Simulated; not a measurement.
# WSe₂: a line through an energy map

Aim: follow the energy of WSe2 (P-6m2, No. 187; 6 atoms in the cell) along one coordinate, slide along a2, with the other held at slide along a1 = 0.000.

Computed with an electronic-structure code (DFT LDA+D3(BJ), scalar-relativistic, plane waves, PAW, unless a step's input says otherwise).

4 further runs of the same task are left out: 4 set aside as unsound or not needed. Runs told in other sessions of the task aren't counted.

### 1 The starting structure

Symmetry: P-6m2, No. 187, hexagonal system. Conventional cell: a = 3.207 Å, b = 3.207 Å, c = 6.746 Å, α = 90.00°, β = 90.00°, γ = 120.00°. W (site symmetry -6m2) has 6 Se at 2.50 Å in its first shell of neighbours. Se (site symmetry 3m) has 3 W at 2.50 Å in its first shell of neighbours.

As a file:

```
CELL_PARAMETERS angstrom
3.20704 0.00000 0.00000
-1.60352 2.77738 0.00000
0.00000 0.00000 6.74642
ATOMIC_POSITIONS crystal
W 0.00000 0.00000 0.00000
Se 0.33333 0.66667 0.24802
Se 0.33333 0.66667 0.75198
```

It goes back to an entry of the Materials Project, which need not be the stable form.

This cell was relaxed beforehand with the same method: volume 20.03 Å³/atom, gap on the mesh 1.06 eV.

### 2 What is varied

Gamma surface: rigid slide across a plane, one fault a cell; the plane is (0 0 1) of the conventional cell, and the faces at the cut hold Se and Se.

First coordinate, slide along a1: 12 values from 0.000 to 0.917, periodic. Second coordinate, slide along a2: 12 values from 0.000 to 0.917, periodic.

Nothing else is relaxed (rigid halves, spacing across the cut fixed). Energies count from the perfect crystal. Points are written as (first, second).

The two vectors of the plane (Å): (-3.207, 0.000, 0.000); (-1.604, -2.777, 0.000).

### 3 Point (0/12, 1/12) of the map's two axes

The input, input.yaml:

```yaml
crystal:
  lattice:
    - [-3.2070427331, 0.0, 0.0]
    - [-1.6035213665, -2.7773804779, 0.0]
    - [-0.1336267805, -0.2314483732, 13.4928484138]
  atoms:
    - { symbol: W, position: [0.0, -0.0625, 0.75] }
    - { symbol: W, position: [0.0, -0.0208333333, 0.25] }
    - { symbol: Se, position: [0.3333333333, 0.2604992201, 0.8740093592] }
    - { symbol: Se, position: [0.3333333333, 0.3021658867, 0.3740093592] }
    - { symbol: Se, position: [0.3333333333, 0.3228341133, 0.1259906408] }
    - { symbol: Se, position: [0.3333333333, 0.2811674466, 0.6259906408] }
basis:
  ecutwfc: 420
kpoints:
  mp_grid: { grid: [10, 10, 2] }
hamiltonian:
  xc: lda
  pseudopotentials: { kind: paw, paw: { folder: soft_1 } }
  dispersion: d3bj
scf:
  occupations: { method: gaussian, width: 0.05 }
output:
  forces: true
  stress: true
  eigenvalues: true
```

On the command line:

```sh
$ dft run input.yaml --threads 2 --pin off --max-ram 4096MiB --backend cpu --events-out ev --progress --plain --runs-dir out
```

Log (excerpt; [...] marks lines left out):

```text
Warning: <dir> the record states the generating functional pbe (its physics header spells it `PBE`), which answers neither for hamiltonian.xc's functional nor for the lda family's — results may be inconsistent (PPs are generated against a specific XC)
[...]
Warning: the engine holds no damping parameters fitted to this dispersion correction and functional, so the run takes those fitted to pbe (hamiltonian.dispersion, under Limitations)
Warning: RAYON_NUM_THREADS=2 ignored (pool sized by the plan → 2); use --threads N
[...]
Pseudopotentials: kind: paw
Pseudopotential: W, paw, valence charge 14, recommended cutoff 420 eV (normal), <dir>
Pseudopotential: Se, paw, valence charge 16, recommended cutoff 420 eV (normal), <dir>
Functional definition: SPW92
[...]
Crystal: 6 atoms, lattice volume = 120.183 Å³
Basis set: ecut = 420 eV, 2385 PW (Γ)
Bands: 56, of which v1, the nominal top of the filled ones, is band 46 counted from 1 (45 counted from 0)
Symmetry: 2 space group operations
Space group: C2 (ITA 5), of the structure as read, at distance tolerance 4.9e-5 Å
k-points: 62 of 200 (time reversal used)
[...]
SCF iter   1: F=—  HF=-41802.219498 eV  |F-HF|=—  |Δ(HF+E_count)|=         —  Δρ=3.88e-2  dr2=8.09e0  ethr=3.10e-3  ⟨swp⟩=6.8  Hψ=12731  notcnv=0  defer=2
[...]
SCF iter  11: F=-41800.648936 eV  HF=-41800.648936 eV  |F-HF|=5.97e-9  |Δ(HF+E_count)|=   1.48e-8  Δρ=1.05e-6  dr2=5.36e-9  ethr=1.09e-10  ⟨swp⟩=9.7  Hψ=11568  notcnv=0
[...]
SCF converged after 11 iterations
Free energy (F): -41800.648936 eV
[...]
E sigma→0 (E₀):  -41800.648936 eV
Fermi energy:    12.809874 eV
[...]
--- Forces (eV/Å), atoms counted from 1 ---
  atom   1  W      0.00502130     0.00852741     0.00345500
  atom   2  W     -0.00487431    -0.00861228    -0.00345500
  atom   3  Se     0.01578604     0.02794797     0.01406654
  atom   4  Se     0.00052427     0.00047207    -0.00100402
  atom   5  Se    -0.01631063    -0.02764510    -0.01406654
  atom   6  Se    -0.00014669    -0.00069007     0.00100402
[...]
--- Stress (GPa, compression-positive) ---
       -0.003984       0.007248      -0.113768
        0.007248       0.004385      -0.197051
       -0.113768      -0.197051      -0.103767
  P = ⅓ Tr σ = -0.0345 GPa (-0.345 kbar)
--- Band table (eV; the first three rows and the last of 62) ---
[...]
```

Wall time 37 s (2 threads of Arm Neoverse N1, shared host); peak memory 0.54 GiB.

That is −10 mJ/m² from the zero.

### 4 The run at (0/12, 2/12) of the map's two axes

The input, input.yaml:

```yaml
crystal:
  lattice:
    - [-3.2070427331, 0.0, 0.0]
    - [-1.6035213665, -2.7773804779, 0.0]
    - [-0.2672535611, -0.4628967463, 13.4928484138]
  atoms:
    - { symbol: W, position: [0.0, -0.125, 0.75] }
    - { symbol: W, position: [0.0, -0.0416666667, 0.25] }
    - { symbol: Se, position: [0.3333333333, 0.1876651068, 0.8740093592] }
    - { symbol: Se, position: [0.3333333333, 0.2709984401, 0.3740093592] }
    - { symbol: Se, position: [0.3333333333, 0.3123348932, 0.1259906408] }
    - { symbol: Se, position: [0.3333333333, 0.2290015599, 0.6259906408] }
basis:
  ecutwfc: 420
kpoints:
  mp_grid: { grid: [10, 10, 2] }
hamiltonian:
  xc: lda
  pseudopotentials: { kind: paw, paw: { folder: soft_1 } }
  dispersion: d3bj
scf:
  occupations: { method: gaussian, width: 0.05 }
output:
  forces: true
  stress: true
  eigenvalues: true
  write_density: true
  write_potential: true
  elf: true
  volumetric_format: npy
```

On the command line:

```sh
$ dft run input.yaml --threads 2 --pin off --max-ram 4096MiB --backend cpu --events-out ev --progress --plain --runs-dir out
```

Log (excerpt; [...] marks lines left out):

```text
Warning: <dir> the record states the generating functional pbe (its physics header spells it `PBE`), which answers neither for hamiltonian.xc's functional nor for the lda family's — results may be inconsistent (PPs are generated against a specific XC)
[...]
Warning: the engine holds no damping parameters fitted to this dispersion correction and functional, so the run takes those fitted to pbe (hamiltonian.dispersion, under Limitations)
Warning: RAYON_NUM_THREADS=2 ignored (pool sized by the plan → 2); use --threads N
[...]
[... 4 set-up lines as earlier in the session ...]
[...]
Crystal: 6 atoms, lattice volume = 120.183 Å³
Basis set: ecut = 420 eV, 2393 PW (Γ)
Bands: 56, of which v1, the nominal top of the filled ones, is band 46 counted from 1 (45 counted from 0)
[... 2 set-up lines as earlier in the session ...]
k-points: 62 of 200 (time reversal used)
[...]
SCF iter   1: F=—  HF=-41802.229878 eV  |F-HF|=—  |Δ(HF+E_count)|=         —  Δρ=3.88e-2  dr2=8.07e0  ethr=3.10e-3  ⟨swp⟩=6.7  Hψ=12787  notcnv=0  defer=2
[...]
SCF iter  11: F=-41800.664231 eV  HF=-41800.664231 eV  |F-HF|=8.51e-9  |Δ(HF+E_count)|=   4.00e-9  Δρ=1.11e-6  dr2=5.73e-9  ethr=1.09e-10  ⟨swp⟩=15.4  Hψ=22137  notcnv=0
[...]
SCF converged after 11 iterations
Free energy (F): -41800.664231 eV
[...]
E sigma→0 (E₀):  -41800.664231 eV
Fermi energy:    12.807185 eV
[...]
--- Forces (eV/Å), atoms counted from 1 ---
  atom   1  W      0.00870066     0.01444022     0.01253230
  atom   2  W     -0.00815527    -0.01475510    -0.01253230
  atom   3  Se     0.02612522     0.04744640     0.05371582
  atom   4  Se     0.00124787     0.00059524    -0.00161018
  atom   5  Se    -0.02802717    -0.04634831    -0.05371582
  atom   6  Se     0.00010844    -0.00137831     0.00161018
[...]
--- Stress (GPa, compression-positive) ---
       -0.014104       0.025835      -0.192658
        0.025835       0.015727      -0.333693
       -0.192658      -0.333693      -0.377256
  P = ⅓ Tr σ = -0.1252 GPa (-1.252 kbar)
--- Band table (eV; the first three rows and the last of 62) ---
[...]
```

Wall time 51 s (2 threads of Arm Neoverse N1, shared host); peak memory 0.56 GiB.

The maps below are laid out on this run's own conventional cell (a, b, c = 3.207, 5.555, 13.503 Å).

Density in a lattice plane of the grid's cell (edges 5.55 and 13.50 Å, at 0.062 of the third edge), which holds W and Se.

Values in e/Å³, 12 rows by 6 columns:
```
0.08 0.13 0.07 0.33 1.87 0.35
0.43 0.27 0.12 0.46 2.67 0.59
5.64 0.89 0.19 0.27 0.23 0.88
0.44 0.25 0.11 0.47 3.49 0.63
0.07 0.10 0.06 0.36 2.73 0.39
0.01 0.02 0.01 0.04 0.15 0.04
0.07 0.09 0.05 0.37 2.95 0.39
0.45 0.23 0.11 0.48 4.15 0.65
5.23 0.97 0.19 0.25 0.23 0.96
0.45 0.24 0.11 0.48 3.76 0.64
0.07 0.10 0.06 0.36 2.56 0.38
0.01 0.02 0.02 0.04 0.12 0.04
```
Columns run along the first of these edges and rows up along the second, over one cell in 6 and 12 even steps from the bottom left corner. Atoms in the plane (fractional): W at (0.00, 0.25), Se at (0.67, 0.37), Se at (0.67, 0.13), Se at (0.67, 0.63).

ELF in the same plane.

Ten even steps from ' ' (0.01) to '@' (0.86):
```
  ....    **@@@@%%..
..----....%%%%##@@==
::==--..::##**==%%++
##--::::::++##**++==
::%%::++==--::::::##
##==..::::++##**++==
::--::..::##++--%%++
......  ..%%##++@@++
          ##@@@@%%::
              ..    
          ##@@@@%%::
......  ..%%##++@@++
::::::  ::##++--%%++
##==..::::++****++==
  %%--++++==::::::##
##==..::::++##**++==
::--::..::##++--%%++
..::..  ..%%##**@@==
          ##@@@@%%..
              ..    
```
Columns run along the first of these edges and rows up along the second, over one cell in 10 and 20 even steps from the bottom left corner. Atoms in the plane (fractional): W at (0.00, 0.25), Se at (0.67, 0.37), Se at (0.67, 0.13), Se at (0.67, 0.63).

Both are smooth fields of the valence electrons: close to the nuclei they are not physical.

The highest ELF values outside the cores: 0.88 beside Se, off the lines to its neighbours, 0.9 Å from Se; 0.79 on the Se–W line, 0.9 Å from Se; 0.50 between the atoms, 1.8 Å from W.

On the map this point reads −38 mJ/m².

### 5 Variant: mixing.algorithm msr1, mixing.beta 0.1, accuracy low, ecutwfc left out

Edit input.yaml of step 4 so:

```diff
@@ -12,4 +12,2 @@
     - { symbol: Se, position: [0.3333333333, 0.2290015599, 0.6259906408] }
-basis:
-  ecutwfc: 420
 kpoints:
@@ -22,9 +20,7 @@
   occupations: { method: gaussian, width: 0.05 }
+  mixing: { algorithm: msr1, beta: 0.1 }
 output:
   forces: true
+  eigenvalues: true
   stress: true
-  eigenvalues: true
-  write_density: true
-  write_potential: true
-  elf: true
-  volumetric_format: npy
+accuracy: low
```

On the command line:

```sh
$ dft run input.yaml --threads 2 --pin off --max-ram 4096MiB --backend cpu --events-out ev --progress --plain --runs-dir out
```

Log (excerpt; [...] marks lines left out):

```text
Warning: <dir> the record states the generating functional pbe (its physics header spells it `PBE`), which answers neither for hamiltonian.xc's functional nor for the lda family's — results may be inconsistent (PPs are generated against a specific XC)
[...]
Warning: the engine holds no damping parameters fitted to this dispersion correction and functional, so the run takes those fitted to pbe (hamiltonian.dispersion, under Limitations)
Warning: RAYON_NUM_THREADS=2 ignored (pool sized by the plan → 2); use --threads N
[...]
[... 4 set-up lines as earlier in the session ...]
[...]
Crystal: 6 atoms, lattice volume = 120.183 Å³
Basis set: ecut = 420 eV, 2393 PW (Γ)
Bands: 56, of which v1, the nominal top of the filled ones, is band 46 counted from 1 (45 counted from 0)
[... 2 set-up lines as earlier in the session ...]
k-points: 62 of 200 (time reversal used)
[...]
SCF iter   1: F=—  HF=-41802.229878 eV  |F-HF|=—  |Δ(HF+E_count)|=         —  Δρ=3.88e-2  dr2=8.07e0  ethr=3.10e-3  ⟨swp⟩=6.7  Hψ=12787  notcnv=0  defer=2
[...]
SCF iter  11: F=-41800.664231 eV  HF=-41800.664231 eV  |F-HF|=3.04e-8  |Δ(HF+E_count)|=   4.73e-9  Δρ=3.66e-6  dr2=3.74e-8  ethr=1.09e-10  ⟨swp⟩=6.4  Hψ=12143  notcnv=0
[...]
SCF converged after 11 iterations
Free energy (F): -41800.664231 eV
[...]
E sigma→0 (E₀):  -41800.664231 eV
Fermi energy:    12.807198 eV
[...]
--- Forces (eV/Å), atoms counted from 1 ---
  atom   1  W      0.00870057     0.01444037     0.01257044
  atom   2  W     -0.00815544    -0.01475510    -0.01257044
  atom   3  Se     0.02612530     0.04744661     0.05374362
  atom   4  Se     0.00124788     0.00059531    -0.00157112
  atom   5  Se    -0.02802733    -0.04634848    -0.05374362
  atom   6  Se     0.00010839    -0.00137835     0.00157112
[...]
--- Stress (GPa, compression-positive) ---
       -0.013937       0.025834      -0.192660
        0.025834       0.015894      -0.333696
       -0.192660      -0.333696      -0.377108
  P = ⅓ Tr σ = -0.1251 GPa (-1.251 kbar)
--- Band table (eV; the first three rows and the last of 62) ---
[...]
```

Run time: 38 s. Hardware: 2 threads of Arm Neoverse N1, shared host; peak memory 0.53 GiB.

| run | ending | energy change | pressure (GPa) | gap (eV) | force (eV/Å) | cycles | time |
| --- | --- | --- | --- | --- | --- | --- | --- |
| step 4 | converged | 0 | -0.1 | 1.12 | 0.08 | 11 | 51 s |
| variant | converged | 0.0 meV/atom | -0.1 | 1.12 | 0.08 | 11 | 38 s |

Energy and cycle count are those of the reference, so the change (mixing) left the result and the number of cycles as they were.

### 6 Point (0/12, 3/12) of the map's two axes

The input, input.yaml:

```yaml
crystal:
  lattice:
    - [-3.2070427331, 0.0, 0.0]
    - [-1.6035213665, -2.7773804779, 0.0]
    - [-0.4008803416, -0.6943451195, 13.4928484138]
  atoms:
    - { symbol: W, position: [0.0, -0.1875, 0.75] }
    - { symbol: W, position: [0.0, -0.0625, 0.25] }
    - { symbol: Se, position: [0.3333333333, 0.1148309935, 0.8740093592] }
    - { symbol: Se, position: [0.3333333333, 0.2398309935, 0.3740093592] }
    - { symbol: Se, position: [0.3333333333, 0.3018356731, 0.1259906408] }
    - { symbol: Se, position: [0.3333333333, 0.1768356731, 0.6259906408] }
basis:
  ecutwfc: 420
kpoints:
  mp_grid: { grid: [10, 10, 2] }
hamiltonian:
  xc: lda
  pseudopotentials: { kind: paw, paw: { folder: soft_1 } }
  dispersion: d3bj
scf:
  occupations: { method: gaussian, width: 0.05 }
output:
  forces: true
  stress: true
  eigenvalues: true
```

On the command line:

```sh
$ dft run input.yaml --threads 2 --pin off --max-ram 4096MiB --backend cpu --events-out ev --progress --plain --runs-dir out
```

Log (excerpt; [...] marks lines left out):

```text
[...]
SCF converged after 10 iterations
Free energy (F): -41800.684541 eV
[...]
E sigma→0 (E₀):  -41800.684541 eV
Fermi energy:    12.803593 eV
[...]
--- Forces (eV/Å), atoms counted from 1 ---
  atom   1  W      0.01005316     0.01617564     0.02424325
  atom   2  W     -0.00898193    -0.01679411    -0.02424325
  atom   3  Se     0.02832758     0.05328719     0.10576498
  atom   4  Se     0.00193445     0.00036733    -0.00241606
  atom   5  Se    -0.03198427    -0.05117600    -0.10576498
  atom   6  Se     0.00064911    -0.00185895     0.00241606
[...]
--- Stress (GPa, compression-positive) ---
       -0.028458       0.048420      -0.215760
        0.048420       0.027452      -0.373707
       -0.215760      -0.373707      -0.735251
  P = ⅓ Tr σ = -0.2454 GPa (-2.454 kbar)
--- Band table (eV; the first three rows and the last of 62) ---
[...]
```

Wall time 36 s (2 threads of Arm Neoverse N1, shared host); peak memory 0.54 GiB.

That is −74 mJ/m² from the zero.

### 7 Point (0/12, 4/12) of the map's two axes

The input, input.yaml:

```yaml
crystal:
  lattice:
    - [-3.2070427331, 0.0, 0.0]
    - [-1.6035213665, -2.7773804779, 0.0]
    - [-0.5345071222, -0.9257934926, 13.4928484138]
  atoms:
    - { symbol: W, position: [0.0, -0.25, 0.75] }
    - { symbol: W, position: [0.0, -0.0833333333, 0.25] }
    - { symbol: Se, position: [0.3333333333, 0.0419968803, 0.8740093592] }
    - { symbol: Se, position: [0.3333333333, 0.2086635469, 0.3740093592] }
    - { symbol: Se, position: [0.3333333333, 0.2913364531, 0.1259906408] }
    - { symbol: Se, position: [0.3333333333, 0.1246697864, 0.6259906408] }
basis:
  ecutwfc: 420
kpoints:
  mp_grid: { grid: [10, 10, 2] }
hamiltonian:
  xc: lda
  pseudopotentials: { kind: paw, paw: { folder: soft_1 } }
  dispersion: d3bj
scf:
  occupations: { method: gaussian, width: 0.05 }
output:
  forces: true
  stress: true
  eigenvalues: true
```

On the command line:

```sh
$ dft run input.yaml --threads 2 --pin off --max-ram 4096MiB --backend cpu --events-out ev --progress --plain --runs-dir out
```

Log (excerpt; [...] marks lines left out):

```text
[...]
SCF converged after 10 iterations
Free energy (F): -41800.704211 eV
[...]
E sigma→0 (E₀):  -41800.704211 eV
Fermi energy:    12.800621 eV
[...]
--- Forces (eV/Å), atoms counted from 1 ---
  atom   1  W      0.00885162     0.01351288     0.03544991
  atom   2  W     -0.00727669    -0.01442217    -0.03544991
  atom   3  Se     0.02257903     0.04520353     0.15545280
  atom   4  Se     0.00241489    -0.00009119    -0.00317056
  atom   5  Se    -0.02785790    -0.04215578    -0.15545280
  atom   6  Se     0.00128642    -0.00204576     0.00317056
[...]
--- Stress (GPa, compression-positive) ---
       -0.043487       0.067970      -0.181266
        0.067970       0.034998      -0.313963
       -0.181266      -0.313963      -1.076366
  P = ⅓ Tr σ = -0.3616 GPa (-3.616 kbar)
--- Band table (eV; the first three rows and the last of 62) ---
[...]
```

It took 36 s on 2 threads of Arm Neoverse N1, shared host; peak memory 0.54 GiB.

On the map this point reads −110 mJ/m².

### 8 Point (0/12, 5/12) of the map's two axes

The input, input.yaml:

```yaml
crystal:
  lattice:
    - [-3.2070427331, 0.0, 0.0]
    - [-1.6035213665, -2.7773804779, 0.0]
    - [-0.6681339027, -1.1572418658, 13.4928484138]
  atoms:
    - { symbol: W, position: [0.0, -0.3125, 0.75] }
    - { symbol: W, position: [0.0, -0.1041666667, 0.25] }
    - { symbol: Se, position: [0.3333333333, -0.030837233, 0.8740093592] }
    - { symbol: Se, position: [0.3333333333, 0.1774961003, 0.3740093592] }
    - { symbol: Se, position: [0.3333333333, 0.280837233, 0.1259906408] }
    - { symbol: Se, position: [0.3333333333, 0.0725038997, 0.6259906408] }
basis:
  ecutwfc: 420
kpoints:
  mp_grid: { grid: [10, 10, 2] }
hamiltonian:
  xc: lda
  pseudopotentials: { kind: paw, paw: { folder: soft_1 } }
  dispersion: d3bj
scf:
  occupations: { method: gaussian, width: 0.05 }
output:
  forces: true
  stress: true
  eigenvalues: true
```

On the command line:

```sh
$ dft run input.yaml --threads 2 --pin off --max-ram 4096MiB --backend cpu --events-out ev --progress --plain --runs-dir out
```

Log (excerpt; [...] marks lines left out):

```text
Warning: <dir> the record states the generating functional pbe (its physics header spells it `PBE`), which answers neither for hamiltonian.xc's functional nor for the lda family's — results may be inconsistent (PPs are generated against a specific XC)
[...]
Warning: the engine holds no damping parameters fitted to this dispersion correction and functional, so the run takes those fitted to pbe (hamiltonian.dispersion, under Limitations)
Warning: RAYON_NUM_THREADS=2 ignored (pool sized by the plan → 2); use --threads N
[...]
[... 4 set-up lines as earlier in the session ...]
[...]
Crystal: 6 atoms, lattice volume = 120.183 Å³
Basis set: ecut = 420 eV, 2377 PW (Γ)
Bands: 56, of which v1, the nominal top of the filled ones, is band 46 counted from 1 (45 counted from 0)
[... 2 set-up lines as earlier in the session ...]
k-points: 62 of 200 (time reversal used)
[...]
SCF iter   1: F=—  HF=-41802.266942 eV  |F-HF|=—  |Δ(HF+E_count)|=         —  Δρ=3.88e-2  dr2=8.01e0  ethr=3.10e-3  ⟨swp⟩=6.7  Hψ=12745  notcnv=0  defer=1
[...]
SCF iter  10: F=-41800.718221 eV  HF=-41800.718221 eV  |F-HF|=2.31e-8  |Δ(HF+E_count)|=   1.29e-7  Δρ=4.03e-6  dr2=2.76e-8  ethr=1.09e-10  ⟨swp⟩=10.5  Hψ=14078  notcnv=0
[...]
SCF converged after 10 iterations
Free energy (F): -41800.718221 eV
[...]
E sigma→0 (E₀):  -41800.718221 eV
Fermi energy:    12.799507 eV
[...]
--- Forces (eV/Å), atoms counted from 1 ---
  atom   1  W      0.00554374     0.00736519     0.04328827
  atom   2  W     -0.00360657    -0.00848362    -0.04328827
  atom   3  Se     0.01104970     0.02652162     0.19044086
  atom   4  Se     0.00259186    -0.00065370    -0.00368989
  atom   5  Se    -0.01744355    -0.02283013    -0.19044086
  atom   6  Se     0.00186205    -0.00191777     0.00368989
[...]
--- Stress (GPa, compression-positive) ---
       -0.054785       0.080378      -0.102336
        0.080378       0.038027      -0.177251
       -0.102336      -0.177251      -1.316162
  P = ⅓ Tr σ = -0.4443 GPa (-4.443 kbar)
--- Band table (eV; the first three rows and the last of 62) ---
[...]
```

Wall time 36 s (2 threads of Arm Neoverse N1, shared host); peak memory 0.54 GiB.

That is −135 mJ/m² from the zero.

(Part 1 of 2 ends here.)
